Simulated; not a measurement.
**Molecular dynamics of Li$_{23}$Br$_{8}$O$_{8}$**

Input:

```yaml
accuracy: low
crystal:
  lattice:
    - [7.976259, 0.0, 0.0]
    - [0.0, 7.976259, 0.0]
    - [0.0, 0.0, 7.976259]
  atoms:
    - { symbol: Li, position: [0.25, 0.0, 0.0] }
    - { symbol: Li, position: [0.0, 0.0, 0.25] }
    - { symbol: Li, position: [0.0, 0.25, 0.0] }
    - { symbol: Br, position: [0.25, 0.25, 0.25] }
    - { symbol: O, position: [0.0, 0.0, 0.0] }
    - { symbol: Li, position: [0.25, 0.0, 0.5] }
    - { symbol: Li, position: [0.0, 0.25, 0.5] }
    - { symbol: Br, position: [0.25, 0.25, 0.75] }
    - { symbol: O, position: [0.0, 0.0, 0.5] }
    - { symbol: Li, position: [0.25, 0.5, 0.0] }
    - { symbol: Li, position: [0.0, 0.5, 0.25] }
    - { symbol: Li, position: [0.0, 0.75, 0.0] }
    - { symbol: Br, position: [0.25, 0.75, 0.25] }
    - { symbol: O, position: [0.0, 0.5, 0.0] }
    - { symbol: Li, position: [0.25, 0.5, 0.5] }
    - { symbol: Li, position: [0.0, 0.5, 0.75] }
    - { symbol: Li, position: [0.0, 0.75, 0.5] }
    - { symbol: Br, position: [0.25, 0.75, 0.75] }
    - { symbol: O, position: [0.0, 0.5, 0.5] }
    - { symbol: Li, position: [0.75, 0.0, 0.0] }
    - { symbol: Li, position: [0.5, 0.0, 0.25] }
    - { symbol: Li, position: [0.5, 0.25, 0.0] }
    - { symbol: Br, position: [0.75, 0.25, 0.25] }
    - { symbol: O, position: [0.5, 0.0, 0.0] }
    - { symbol: Li, position: [0.75, 0.0, 0.5] }
    - { symbol: Li, position: [0.5, 0.0, 0.75] }
    - { symbol: Li, position: [0.5, 0.25, 0.5] }
    - { symbol: Br, position: [0.75, 0.25, 0.75] }
    - { symbol: O, position: [0.5, 0.0, 0.5] }
    - { symbol: Li, position: [0.75, 0.5, 0.0] }
    - { symbol: Li, position: [0.5, 0.5, 0.25] }
    - { symbol: Li, position: [0.5, 0.75, 0.0] }
    - { symbol: Br, position: [0.75, 0.75, 0.25] }
    - { symbol: O, position: [0.5, 0.5, 0.0] }
    - { symbol: Li, position: [0.75, 0.5, 0.5] }
    - { symbol: Li, position: [0.5, 0.5, 0.75] }
    - { symbol: Li, position: [0.5, 0.75, 0.5] }
    - { symbol: Br, position: [0.75, 0.75, 0.75] }
    - { symbol: O, position: [0.5, 0.5, 0.5] }
basis:
  ecutwfc: 420.0
kpoints:
  mp_grid: { grid: [2, 2, 2] }
hamiltonian:
  xc: pbe
  dispersion: d3bj
scf:
  occupations: { method: fermi_dirac, width: 0.05 }
  lower_state_search: "off"
md:
  timestep: 1.5
  n_steps: 90
  ensemble: nvt_langevin
  temperature: 1200.0
  initial_velocities: maxwell_boltzmann
  seed: 638467
  friction: 0.02
```

Run as:

```bash
$ dft run input.yaml --threads 2 --pin off --max-ram 5120MiB --backend cpu --events-out ev --progress --plain --runs-dir out
```

It starts from an unrelaxed structure (largest force component 1.25 eV/Å).

Output, in part (step lines):

```
md step     0: t =     0.00 fs  T =  1169.2 K  F+E_penalty+E_count = -31566.31754577 eV  E_kin = 5.894256 eV  (15 SCF iters)
md step     1: t =     1.50 fs  T =  1049.4 K  F+E_penalty+E_count = -31566.21347692 eV  E_kin = 5.290353 eV  (12 SCF iters)
md step     2: t =     3.00 fs  T =  1026.7 K  F+E_penalty+E_count = -31566.00912948 eV  E_kin = 5.175869 eV  (12 SCF iters)
md step     3: t =     4.50 fs  T =  1028.0 K  F+E_penalty+E_count = -31565.71430157 eV  E_kin = 5.182126 eV  (11 SCF iters)
md step     4: t =     6.00 fs  T =   996.5 K  F+E_penalty+E_count = -31565.34987640 eV  E_kin = 5.023430 eV  (11 SCF iters)
md step     5: t =     7.50 fs  T =   996.7 K  F+E_penalty+E_count = -31564.92653608 eV  E_kin = 5.024614 eV  (9 SCF iters)
md step     6: t =     9.00 fs  T =   928.8 K  F+E_penalty+E_count = -31564.46314054 eV  E_kin = 4.682146 eV  (9 SCF iters)
md step     7: t =    10.50 fs  T =   884.3 K  F+E_penalty+E_count = -31563.98253737 eV  E_kin = 4.457858 eV  (9 SCF iters)
[... lines left out ...]
```

The steps, from the saved trajectory:

```
time (fs)  T (K)  potential energy less start (eV)
        0   1169                             0.000
      4.5   1028                             0.603
        9    929                             1.854
     13.5    764                             3.191
       18    825                             3.955
     22.5   1012                             4.274
       27   1098                             4.412
     31.5   1038                             4.565
       36    958                             4.776
     40.5    860                             5.200
       45    809                             5.583
     49.5    796                             5.667
       54   1102                             5.311
     58.5   1212                             4.810
       63   1207                             4.623
     67.5   1288                             4.720
       72   1380                             5.066
     76.5   1286                             5.306
       81   1180                             5.224
     85.5   1208                             5.377
       90   1224                             5.312
     94.5   1384                             4.850
       99   1724                             4.107
    103.5   1766                             3.984
      108   1552                             4.261
    112.5   1293                             4.898
      117   1113                             5.552
    121.5    975                             6.008
      126    879                             6.004
    130.5    978                             5.648
      135   1043                             5.288
```

All steps were run. A run of 0.14 ps of so small a system gives no equilibrium averages. Limits of this set-up: coarse k mesh, odd electron count without spin, no spin, though dangling bonds at a vacancy may carry it, a small cell, in which the defect meets its images, low accuracy level.

Mean squared displacements from the first frame to the last, about the centre of mass: Li 0.24 Å², Br 0.08 Å², O 0.08 Å².

Last frame:

```xyz
39
Lattice="7.9763 0.0000 0.0000 0.0000 7.9763 0.0000 0.0000 0.0000 7.9763" Properties=species:S:1:pos:R:3
Li 1.362 -0.181 -0.778
Li -0.360 0.014 1.904
Li -0.483 1.843 -0.223
Br 2.031 2.315 2.097
O -0.087 -0.218 0.084
Li 1.998 0.053 3.249
Li -0.175 1.840 4.069
Br 2.076 2.010 5.899
O 0.015 0.105 3.716
Li 2.259 3.653 -0.229
Li 0.207 3.800 1.606
Li 0.004 5.729 -0.245
Br 2.294 5.910 2.057
O 0.107 3.747 -0.160
Li 2.284 3.766 4.280
Li 0.588 3.686 6.027
Li 0.308 6.532 4.267
Br 2.077 6.005 5.737
O 0.223 3.672 4.148
Li 6.185 -0.112 0.009
Li 4.382 -0.205 1.766
Li 4.274 1.643 0.026
Br 6.288 2.184 1.711
O 4.185 -0.241 -0.202
Li 6.329 -0.118 4.202
Li 4.281 -0.570 5.824
Li 4.065 1.657 3.742
Br 5.936 1.636 5.878
O 4.335 -0.225 3.915
Li 6.218 3.823 -0.623
Li 3.700 3.905 2.124
Li 4.428 5.888 -0.231
Br 6.318 5.810 2.023
O 4.292 3.823 -0.410
Li 6.389 3.590 3.669
Li 4.270 3.510 5.731
Li 4.171 5.603 3.773
Br 6.074 5.743 5.972
O 4.285 3.701 3.774
```

The run took 19 min on 2 threads of Intel(R) Xeon(R) Platinum 8488C (Sapphire Rapids), with other jobs on the host, peak memory 1.5 GiB.
